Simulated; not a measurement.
**C7: levels of theory**

The task, for C7: compare levels of theory; the runs are relaxing the atoms, batch in weak fields and harmonic vibrations.

Computed with an electronic-structure code (Hartree-Fock, Gaussian basis cc-pVTZ, and further levels as typed in the inputs, unless a step's input says otherwise).

**What is known from experiment.**

Infrared stretching bands of linear C₇

Linear C₇ is a chain of seven carbon atoms joined by cumulated double bonds, and two of its antisymmetric stretches, ν₄ and ν₅, absorb strongly in the infrared. In solid neon at 5 K, Fourier-transform spectra place ν₄ at 2135.08 ± 0.02 cm⁻¹ and ν₅ at 1897.31 ± 0.01 cm⁻¹, the uncertainties being 95% confidence bounds on Gaussian fits to the peaks [1]. In solid argon at 10 K, with species laser-ablated from graphite, the same modes lie at 2128.1 and 1894.3 cm⁻¹, assigned from earlier work [2].

The argon values are lower by 7.0 and 3.0 cm⁻¹, as expected of the more polarizable host, so the neon values are the better guide to the free molecule. Both sets are fundamentals, and harmonic frequencies should lie higher by some tens of cm⁻¹.

In a supersonic beam of clusters made by fragmenting C₆₀, infrared depletion spectroscopy gives band centres at 4.7 and 5.3 µm [3]. These match ν₄ and ν₅, but a step of 0.1 µm is about 40 cm⁻¹ here, too coarse to reveal the matrix shifts. A weaker band at 3.7 µm, unexplained by harmonic calculations, is attributed to a combination mode with the help of calculated overtones and combinations [3].

Sources

[1] "Production of carbon clusters $\text{C}_3$ to $\text{C}_{12}$ with a cryogenic buffer-gas beam source" (2017, arXiv:1707.03312)
[2] "Laboratory experiments on the low temperature formation of carbonaceous grains in the ISM" (2017, arXiv:1710.08445)
[3] "Infrared bands of neutral gas-phase carbon clusters in a broad spectral range" (2024, doi:10.1039/d3cp05756a)

The runs below aren't set against these values.

### 1 The structure to begin with

Bond lengths: C1–C2 1.300 Å, C2–C3 1.285 Å, C3–C4 1.285 Å, C4–C5 1.285 Å, C5–C6 1.285 Å, C6–C7 1.300 Å. Angles: C1–C2–C3 180.0°, C2–C3–C4 180.0°, C3–C4–C5 180.0°, C4–C5–C6 180.0°, C5–C6–C7 180.0°.

Structure file:

```xyz
7

C     0.0000    0.0000   -3.8700
C     0.0000    0.0000   -2.5700
C     0.0000    0.0000   -1.2850
C     0.0000    0.0000    0.0000
C     0.0000    0.0000    1.2850
C     0.0000    0.0000    2.5700
C     0.0000    0.0000    3.8700
```

### 2 Relaxing the atoms: C7

input.yaml

```yaml
relax:
  f_tol: 0.001
  max_steps: 200
crystal:
  periodic: [false, false, false]
  atoms:
    - { symbol: C, position_ang: [0.0, 0.0, -3.87] }
    - { symbol: C, position_ang: [0.0, 0.0, -2.57] }
    - { symbol: C, position_ang: [0.0, 0.0, -1.285] }
    - { symbol: C, position_ang: [0.0, 0.0, 0.0] }
    - { symbol: C, position_ang: [0.0, 0.0, 1.285] }
    - { symbol: C, position_ang: [0.0, 0.0, 2.57] }
    - { symbol: C, position_ang: [0.0, 0.0, 3.87] }
basis:
  gaussian: { orbitals: cc-pVTZ }
hamiltonian:
  xc: hf
output:
  orbitals: {}
```

The run is started by

```console
dft run input.yaml --threads 4 --pin off --max-ram 6144MiB --backend cpu --events-out ev --progress --plain --runs-dir out
```

What it wrote (excerpt; [...] marks lines left out):

```text
Warning: RAYON_NUM_THREADS=4 ignored (pool sized by the plan → 4); use --threads N
[...]
Functional definition: HF
[...]
1519 factors; their error is unknown
[...]
mean field -7204.31286027 eV, -264.7536143564 hartree, gradient 2.3e-5 eV, S^2 0.000000; 2 other end points of the search recorded, 0 dependent functions left out
[...]
reference -7204.31286027 eV, -264.7536143564 hartree; 21, 21 occupied and 189, 189 virtual orbitals, 1519 factors
relax step   1: F+E_penalty+E_count = -7204.31286027 eV  Δ(F+E_penalty+E_count) = +0.000e0 eV  max|allowed force component| = 2.660e0 eV/Å  Δτ_max = 0.0000 Å  (158 SCF iters, accepted)
[...]
relax step   3: F+E_penalty+E_count = -7204.48235756 eV  Δ(F+E_penalty+E_count) = -1.618e-3 eV  max|allowed force component| = 2.206e-2 eV/Å  Δτ_max = 0.0057 Å  (51 SCF iters, accepted)
[...]
relax step   4: F+E_penalty+E_count = -7204.48236369 eV  Δ(F+E_penalty+E_count) = -6.129e-6 eV  max|allowed force component| = 6.562e-4 eV/Å  Δτ_max = 0.0003 Å  (50 SCF iters, accepted)
1519 factors; their error is unknown
[...]
mean field -7204.48236369 eV, -264.7598434919 hartree, gradient 2.4e-5 eV, S^2 0.000000; 3 other end points of the search recorded, 0 dependent functions left out
[...]
reference -7204.48236369 eV, -264.7598434919 hartree; 21, 21 occupied and 189, 189 virtual orbitals, 1519 factors
Total energy: -7204.48236369 eV, -264.7598434919 hartree
Atom 0 at     0.000000    -0.000000    -3.796630 Å, force    -0.000000    -0.000000    -0.000152 eV/Å
Atom 1 at     0.000000    -0.000000    -2.533243 Å, force     0.000000    -0.000000    -0.000241 eV/Å
Atom 2 at    -0.000000     0.000000    -1.258296 Å, force     0.000000     0.000000     0.000656 eV/Å
Atom 3 at    -0.000000     0.000000     0.000000 Å, force    -0.000000    -0.000000     0.000000 eV/Å
Atom 4 at    -0.000000     0.000000     1.258296 Å, force     0.000000     0.000000    -0.000656 eV/Å
Atom 5 at     0.000000     0.000000     2.533243 Å, force    -0.000000     0.000000     0.000241 eV/Å
Atom 6 at     0.000000    -0.000000     3.796630 Å, force    -0.000000    -0.000000     0.000152 eV/Å
Dipole moment:     0.000000     0.000000    -0.000000 e Å
```

Run time: 15 s. Hardware: 4 threads of Arm Neoverse V2, shared host; peak memory 0.64 GiB.

The steps of the relaxation:

| step | energy from step 1 (eV) | largest force component (eV/Å) |
| --- | --- | --- |
| 1 | 0.0000 | 2.6604 |
| 2 | -0.1679 | 0.3498 |
| 3 | -0.1695 | 0.0221 |
| 4 | -0.1695 | 0.0007 |

Step 1 is the start.

Before: Bond lengths: C1–C2 1.300 Å, C2–C3 1.285 Å, C3–C4 1.285 Å, C4–C5 1.285 Å, C5–C6 1.285 Å, C6–C7 1.300 Å. Angles: C1–C2–C3 180.0°, C2–C3–C4 180.0°, C3–C4–C5 180.0°, C4–C5–C6 180.0°, C5–C6–C7 180.0°.

After: Bond lengths: C1–C2 1.263 Å, C2–C3 1.275 Å, C3–C4 1.258 Å, C4–C5 1.258 Å, C5–C6 1.275 Å, C6–C7 1.263 Å. Angles: C1–C2–C3 180.0°, C2–C3–C4 180.0°, C3–C4–C5 180.0°, C4–C5–C6 180.0°, C5–C6–C7 180.0°.

### 3 Batch in weak fields

It takes final geometries of earlier steps.

input.yaml

```yaml
hamiltonian:
  xc: hf
batch:
  members: [f0p.yaml, f0m.yaml, f1p.yaml, f1m.yaml, f2p.yaml, f2m.yaml]
output:
  forces: true
scf:
  lower_state_search: "off"
# f0m.yaml, one of 6 members:
crystal:
  periodic: [false, false, false]
  atoms:
    - { symbol: C, position_ang: [0.0, 0.0, -3.79663014] }
    - { symbol: C, position_ang: [0.0, 0.0, -2.53324331] }
    - { symbol: C, position_ang: [0.0, 0.0, -1.25829617] }
    - { symbol: C, position_ang: [0.0, 0.0, 0.0] }
    - { symbol: C, position_ang: [0.0, 0.0, 1.25829618] }
    - { symbol: C, position_ang: [0.0, 0.0, 2.53324331] }
    - { symbol: C, position_ang: [0.0, 0.0, 3.79663013] }
basis:
  gaussian:
    orbitals: cc-pVTZ
    point_charges:
      - { charge: 2.500062, position_ang: [60.0, 0.0, 0.0] }
      - { charge: -2.500062, position_ang: [-60.0, 0.0, 0.0] }
```

What it wrote (excerpt; [...] marks lines left out):

```text
Warning: RAYON_NUM_THREADS=4 ignored (pool sized by the plan → 4); use --threads N
[...]
[... 1 set-up line as earlier in the session ...]
[...]
Member 2: Total energy: -7204.48244273 eV, -264.7598463966 hartree
Member 2: Atom 0 at     0.000000     0.000000    -3.796630 Å, force     0.000000    -0.003392    -0.000161 eV/Å
Member 2: Atom 1 at     0.000000     0.000000    -2.533243 Å, force     0.000000    -0.002025    -0.000237 eV/Å
Member 2: Atom 2 at     0.000000     0.000000    -1.258296 Å, force    -0.000000     0.008443     0.000650 eV/Å
Member 2: Atom 3 at     0.000000     0.000000     0.000000 Å, force     0.000000    -0.006009     0.000001 eV/Å
Member 2: Atom 4 at     0.000000     0.000000     1.258296 Å, force    -0.000000     0.008443    -0.000652 eV/Å
Member 2: Atom 5 at     0.000000     0.000000     2.533243 Å, force    -0.000000    -0.002025     0.000237 eV/Å
[...]
Member 5: Total energy: -7204.48296811 eV, -264.7598657042 hartree
Member 5: Atom 0 at     0.000000     0.000000    -3.796630 Å, force     0.000000    -0.000000    -0.060948 eV/Å
Member 5: Atom 1 at     0.000000     0.000000    -2.533243 Å, force    -0.000000     0.000000     0.132272 eV/Å
Member 5: Atom 2 at     0.000000     0.000000    -1.258296 Å, force     0.000000     0.000000    -0.140956 eV/Å
Member 5: Atom 3 at     0.000000     0.000000     0.000000 Å, force    -0.000000    -0.000000     0.139510 eV/Å
Member 5: Atom 4 at     0.000000     0.000000     1.258296 Å, force    -0.000000     0.000000    -0.142121 eV/Å
Member 5: Atom 5 at     0.000000     0.000000     2.533243 Å, force     0.000000    -0.000000     0.132354 eV/Å
Member 5: Atom 6 at     0.000000     0.000000     3.796630 Å, force     0.000000    -0.000000    -0.060022 eV/Å
Member 5: Dipole moment:     0.000000     0.000000    -0.060199 e Å
Member 5: Checks for a lower state left out: stability, starts, cluster_reference, orbital_swaps, neighbouring_geometries, increment
```

Wall time 9.4 s (4 threads of Arm Neoverse V2, shared host); peak memory 1.8 GiB.

### 4 Harmonic vibrations

It takes the final geometry of step 3.

input.yaml

```yaml
crystal:
  periodic: [false, false, false]
  atoms:
    - { symbol: C, position_ang: [0.0, 0.0, -3.79663014] }
    - { symbol: C, position_ang: [0.0, 0.0, -2.53324331] }
    - { symbol: C, position_ang: [0.0, 0.0, -1.25829617] }
    - { symbol: C, position_ang: [0.0, 0.0, 0.0] }
    - { symbol: C, position_ang: [0.0, 0.0, 1.25829618] }
    - { symbol: C, position_ang: [0.0, 0.0, 2.53324331] }
    - { symbol: C, position_ang: [0.0, 0.0, 3.79663013] }
basis:
  gaussian: { orbitals: cc-pVTZ }
hamiltonian:
  xc: hf
phonons: {}
```

The run is started by

```console
dft run input.yaml --threads 4 --pin off --max-ram 6144MiB --backend cpu --events-out ev --progress --plain --runs-dir out
```

What it wrote (excerpt; [...] marks lines left out):

```text
Warning: RAYON_NUM_THREADS=4 ignored (pool sized by the plan → 4); use --threads N
[...]
[... 1 set-up line as earlier in the session ...]
[...]
1519 factors; their error is unknown
[...]
mean field -7204.48236369 eV, -264.7598434919 hartree, gradient 2.4e-5 eV, S^2 0.000000; 1 other end points of the search recorded, 0 dependent functions left out
[...]
reference -7204.48236369 eV, -264.7598434919 hartree; 21, 21 occupied and 189, 189 virtual orbitals, 1519 factors
[...]
1519 factors; their error is unknown
[...]
mean field -7204.48236239 eV, -264.7598434442 hartree, gradient 2.1e-6 eV, S^2 0.000000; 0 other end points of the search recorded, 0 dependent functions left out
[...]
reference -7204.48236239 eV, -264.7598434442 hartree; 21, 21 occupied and 189, 189 virtual orbitals, 1519 factors
[...]
1519 factors; their error is unknown
[...]
reference -7204.48190015 eV, -264.7598264573 hartree; 21, 21 occupied and 189, 189 virtual orbitals, 1519 factors
Total energy: -7204.48236369 eV, -264.7598434919 hartree
Atom 0 at     0.000000     0.000000    -3.796630 Å, force     0.000000    -0.000000    -0.000154 eV/Å
Atom 1 at     0.000000     0.000000    -2.533243 Å, force    -0.000000     0.000000    -0.000238 eV/Å
Atom 2 at     0.000000     0.000000    -1.258296 Å, force    -0.000000    -0.000000     0.000653 eV/Å
Atom 3 at     0.000000     0.000000     0.000000 Å, force     0.000000     0.000000     0.000000 eV/Å
Atom 4 at     0.000000     0.000000     1.258296 Å, force    -0.000000    -0.000000    -0.000653 eV/Å
Atom 5 at     0.000000     0.000000     2.533243 Å, force    -0.000000     0.000000     0.000238 eV/Å
Atom 6 at     0.000000     0.000000     3.796630 Å, force     0.000000    -0.000000     0.000153 eV/Å
Dipole moment:    -0.000000     0.000000     0.000000 e Å
Vibrations: 65.44 65.44 157.53 157.53 224.15 224.15 578.25 578.25 623.47 629.40 629.40 1190.74 1723.68 2104.96 2256.05 2355.60 cm⁻¹, zero-point energy 0.840864 eV
```

Wall time 32 s (4 threads of Arm Neoverse V2, shared host); peak memory 0.64 GiB.

Harmonic frequencies from the force constants, with rigid motions projected out (i: imaginary):

| mode | cm⁻¹ | IR (km/mol) |
| --- | --- | --- |
| 1 | 65 | 5.7 |
| 2 | 65 | 5.7 |
| 3 | 158 | 0.0 |
| 4 | 158 | 0.0 |
| 5 | 224 | 1.8 |
| 6 | 224 | 1.8 |
| 7 | 579 | 0.0 |
| 8 | 579 | 0.0 |
| 9 | 624 | 0.0 |
| 10 | 630 | 35.2 |
| 11 | 630 | 35.2 |
| 12 | 1191 | 0.2 |
| 13 | 1724 | 0.0 |
| 14 | 2106 | 8869.9 |
| 15 | 2257 | 11817.6 |
| 16 | 2357 | 0.0 |

### 5 Relaxing the atoms: LDA, Gaussian basis cc-pVTZ

input.yaml

```yaml
relax:
  f_tol: 0.001
  max_steps: 200
crystal:
  periodic: [false, false, false]
  atoms:
    - { symbol: C, position_ang: [0.0, 0.0, -3.87] }
    - { symbol: C, position_ang: [0.0, 0.0, -2.57] }
    - { symbol: C, position_ang: [0.0, 0.0, -1.285] }
    - { symbol: C, position_ang: [0.0, 0.0, 0.0] }
    - { symbol: C, position_ang: [0.0, 0.0, 1.285] }
    - { symbol: C, position_ang: [0.0, 0.0, 2.57] }
    - { symbol: C, position_ang: [0.0, 0.0, 3.87] }
basis:
  gaussian: { orbitals: cc-pVTZ }
hamiltonian:
  xc: lda
```

The run is started by

```console
dft run input.yaml --threads 4 --pin off --max-ram 6144MiB --backend cpu --events-out ev --progress --plain --runs-dir out
```

What it wrote (excerpt; [...] marks lines left out):

```text
Warning: RAYON_NUM_THREADS=4 ignored (pool sized by the plan → 4); use --threads N
[...]
Functional definition: SPW92
[...]
1148 factors; their error is unknown
[...]
mean field -7183.82426355 eV, -264.0006723145 hartree, gradient 2.2e-6 eV, S^2 0.000000; 0 other end points of the search recorded, 0 dependent functions left out
[...]
reference -7183.82430252 eV, -264.0006737465 hartree; 21, 21 occupied and 189, 189 virtual orbitals, 1148 factors
relax step   1: F+E_penalty+E_count = -7183.82426355 eV  Δ(F+E_penalty+E_count) = +0.000e0 eV  max|allowed force component| = 9.246e-1 eV/Å  Δτ_max = 0.0000 Å  (33 SCF iters, accepted)
[...]
relax step   4: F+E_penalty+E_count = -7183.84850452 eV  Δ(F+E_penalty+E_count) = -6.467e-7 eV  max|allowed force component| = 1.043e-3 eV/Å  Δτ_max = 0.0002 Å  (23 SCF iters, accepted)
[...]
mean field -7183.84850456 eV, -264.0015631552 hartree, gradient 2.1e-5 eV, S^2 0.000000; 1 other end points of the search recorded, 0 dependent functions left out
[...]
reference -7183.84854338 eV, -264.0015645816 hartree; 21, 21 occupied and 189, 189 virtual orbitals, 1148 factors
Total energy: -7183.84854338 eV, -264.0015645816 hartree
Atom 0 at    -0.000000    -0.000000    -3.843012 Å, force     0.000000    -0.000000     0.000000 eV/Å
Atom 1 at    -0.000000    -0.000000    -2.555675 Å, force    -0.000000     0.000000    -0.000003 eV/Å
Atom 2 at     0.000000     0.000000    -1.271101 Å, force    -0.000000     0.000000     0.000003 eV/Å
Atom 3 at     0.000000     0.000000     0.000000 Å, force    -0.000000    -0.000000     0.000000 eV/Å
Atom 4 at     0.000000     0.000000     1.271101 Å, force    -0.000000    -0.000000    -0.000003 eV/Å
Atom 5 at    -0.000000    -0.000000     2.555675 Å, force     0.000000     0.000000     0.000003 eV/Å
Atom 6 at    -0.000000    -0.000000     3.843012 Å, force    -0.000000     0.000000    -0.000000 eV/Å
Dipole moment:     0.000000     0.000000     0.000000 e Å
```

It took 4.3 s on 4 threads of Arm Neoverse V2, shared host; peak memory 0.23 GiB.

The steps of the relaxation:

```
step  E - E(step 1) (eV)  largest force component (eV/Å)
   1              0.0000                          0.9246
   2             -0.0232                          0.2198
   3             -0.0242                          0.0054
   4             -0.0242                          0.0010
   5             -0.0242                          0.0000
```

Step 1 is the start.

Before: Bond lengths: C1–C2 1.300 Å, C2–C3 1.285 Å, C3–C4 1.285 Å, C4–C5 1.285 Å, C5–C6 1.285 Å, C6–C7 1.300 Å. Angles: C1–C2–C3 180.0°, C2–C3–C4 180.0°, C3–C4–C5 180.0°, C4–C5–C6 180.0°, C5–C6–C7 180.0°.

After: Bond lengths: C1–C2 1.287 Å, C2–C3 1.285 Å, C3–C4 1.271 Å, C4–C5 1.271 Å, C5–C6 1.285 Å, C6–C7 1.287 Å. Angles: C1–C2–C3 180.0°, C2–C3–C4 180.0°, C3–C4–C5 180.0°, C4–C5–C6 180.0°, C5–C6–C7 180.0°.

### 6 Batch in weak fields

It takes final geometries of earlier steps.

input.yaml

```yaml
hamiltonian:
  xc: lda
batch:
  members: [f0p.yaml, f0m.yaml, f1p.yaml, f1m.yaml, f2p.yaml, f2m.yaml]
output:
  forces: true
scf:
  lower_state_search: "off"
# f0m.yaml, one of 6 members:
crystal:
  periodic: [false, false, false]
  atoms:
    - { symbol: C, position_ang: [0.0, 0.0, -3.84301194] }
    - { symbol: C, position_ang: [0.0, 0.0, -2.55567486] }
    - { symbol: C, position_ang: [0.0, 0.0, -1.27110088] }
    - { symbol: C, position_ang: [0.0, 0.0, 0.0] }
    - { symbol: C, position_ang: [0.0, 0.0, 1.27110088] }
    - { symbol: C, position_ang: [0.0, 0.0, 2.55567486] }
    - { symbol: C, position_ang: [0.0, 0.0, 3.84301194] }
basis:
  gaussian:
    orbitals: cc-pVTZ
    point_charges:
      - { charge: 2.500062, position_ang: [60.0, 0.0, 0.0] }
      - { charge: -2.500062, position_ang: [-60.0, 0.0, 0.0] }
```

What it wrote (excerpt; [...] marks lines left out):

```text
Warning: RAYON_NUM_THREADS=4 ignored (pool sized by the plan → 4); use --threads N
[...]
[... 1 set-up line as earlier in the session ...]
[...]
Member 3: Total energy: -7183.84862389 eV, -264.0015675404 hartree
Member 3: Atom 0 at     0.000000     0.000000    -3.843012 Å, force    -0.000000     0.005647    -0.000001 eV/Å
Member 3: Atom 1 at     0.000000     0.000000    -2.555675 Å, force     0.000000    -0.002676    -0.000009 eV/Å
Member 3: Atom 2 at     0.000000     0.000000    -1.271101 Å, force    -0.000000    -0.003955     0.000002 eV/Å
Member 3: Atom 3 at     0.000000     0.000000     0.000000 Å, force     0.000000     0.001917    -0.000000 eV/Å
Member 3: Atom 4 at     0.000000     0.000000     1.271101 Å, force    -0.000000    -0.003955    -0.000002 eV/Å
Member 3: Atom 5 at     0.000000     0.000000     2.555675 Å, force     0.000000    -0.002676     0.000009 eV/Å
[...]
Member 5: Total energy: -7183.84912060 eV, -264.0015857943 hartree
Member 5: Atom 0 at     0.000000     0.000000    -3.843012 Å, force    -0.000000    -0.000000    -0.038713 eV/Å
Member 5: Atom 1 at     0.000000     0.000000    -2.555675 Å, force     0.000000     0.000000     0.069261 eV/Å
Member 5: Atom 2 at     0.000000     0.000000    -1.271101 Å, force    -0.000000    -0.000000    -0.056604 eV/Å
Member 5: Atom 3 at     0.000000     0.000000     0.000000 Å, force    -0.000000    -0.000000     0.051921 eV/Å
Member 5: Atom 4 at     0.000000     0.000000     1.271101 Å, force    -0.000000     0.000000    -0.056560 eV/Å
Member 5: Atom 5 at     0.000000     0.000000     2.555675 Å, force     0.000000     0.000000     0.069016 eV/Å
Member 5: Atom 6 at     0.000000     0.000000     3.843012 Å, force    -0.000000    -0.000000    -0.038216 eV/Å
Member 5: Dipole moment:     0.000000     0.000000    -0.057479 e Å
Member 5: Checks for a lower state left out: stability, starts, cluster_reference, orbital_swaps, neighbouring_geometries, increment
```

It took 4.5 s on 4 threads of Arm Neoverse V2, shared host; peak memory 0.67 GiB.

### 7 Harmonic vibrations

It takes the final geometry of step 6.

input.yaml

```yaml
crystal:
  periodic: [false, false, false]
  atoms:
    - { symbol: C, position_ang: [0.0, 0.0, -3.84301194] }
    - { symbol: C, position_ang: [0.0, 0.0, -2.55567486] }
    - { symbol: C, position_ang: [0.0, 0.0, -1.27110088] }
    - { symbol: C, position_ang: [0.0, 0.0, 0.0] }
    - { symbol: C, position_ang: [0.0, 0.0, 1.27110088] }
    - { symbol: C, position_ang: [0.0, 0.0, 2.55567486] }
    - { symbol: C, position_ang: [0.0, 0.0, 3.84301194] }
basis:
  gaussian: { orbitals: cc-pVTZ }
hamiltonian:
  xc: lda
phonons: {}
```

The run is started by

```console
dft run input.yaml --threads 4 --pin off --max-ram 6144MiB --backend cpu --events-out ev --progress --plain --runs-dir out
```

What it wrote (excerpt; [...] marks lines left out):

```text
Warning: RAYON_NUM_THREADS=4 ignored (pool sized by the plan → 4); use --threads N
[...]
[... 1 set-up line as earlier in the session ...]
[...]
1148 factors; their error is unknown
[...]
mean field -7183.84850456 eV, -264.0015631552 hartree, gradient 1.4e-5 eV, S^2 0.000000; 0 other end points of the search recorded, 0 dependent functions left out
[...]
reference -7183.84854338 eV, -264.0015645816 hartree; 21, 21 occupied and 189, 189 virtual orbitals, 1148 factors
[...]
1148 factors; their error is unknown
mean field -7183.84850307 eV, -264.0015631004 hartree, gradient 1.0e-6 eV, S^2 0.000000; 0 other end points of the search recorded, 0 dependent functions left out
[...]
reference -7183.84854188 eV, -264.0015645268 hartree; 21, 21 occupied and 189, 189 virtual orbitals, 1148 factors
[...]
1148 factors; their error is unknown
[...]
reference -7183.84812209 eV, -264.0015490997 hartree; 21, 21 occupied and 189, 189 virtual orbitals, 1148 factors
Total energy: -7183.84854338 eV, -264.0015645816 hartree
Atom 0 at     0.000000     0.000000    -3.843012 Å, force     0.000000    -0.000000     0.000000 eV/Å
Atom 1 at     0.000000     0.000000    -2.555675 Å, force    -0.000000     0.000000    -0.000003 eV/Å
Atom 2 at     0.000000     0.000000    -1.271101 Å, force     0.000000    -0.000000     0.000004 eV/Å
Atom 3 at     0.000000     0.000000     0.000000 Å, force     0.000000    -0.000000     0.000000 eV/Å
Atom 4 at     0.000000     0.000000     1.271101 Å, force     0.000000     0.000000    -0.000004 eV/Å
Atom 5 at     0.000000     0.000000     2.555675 Å, force     0.000000    -0.000000     0.000003 eV/Å
Atom 6 at     0.000000     0.000000     3.843012 Å, force    -0.000000    -0.000000    -0.000000 eV/Å
Dipole moment:    -0.000000     0.000000     0.000000 e Å
Vibrations: 71.65 71.65 157.17 157.17 248.53 248.53 497.79 497.79 560.82 560.82 578.59 1096.24 1575.03 1947.79 2183.90 2241.28 cm⁻¹, zero-point energy 0.786975 eV
```

Wall time 14 s (4 threads of Arm Neoverse V2, shared host); peak memory 0.23 GiB.

Harmonic frequencies from the force constants, with rigid motions projected out (i: imaginary):

| mode | cm⁻¹ | IR (km/mol) |
| --- | --- | --- |
| 1 | 72 | 12.2 |
| 2 | 72 | 12.2 |
| 3 | 157 | 0.0 |
| 4 | 157 | 0.0 |
| 5 | 249 | 8.6 |
| 6 | 249 | 8.6 |
| 7 | 498 | 0.0 |
| 8 | 498 | 0.0 |
| 9 | 561 | 2.1 |
| 10 | 561 | 2.1 |
| 11 | 579 | 0.0 |
| 12 | 1097 | 29.5 |
| 13 | 1576 | 0.0 |
| 14 | 1949 | 1106.8 |
| 15 | 2185 | 0.0 |
| 16 | 2242 | 3254.3 |

[end of part 1 of 2]
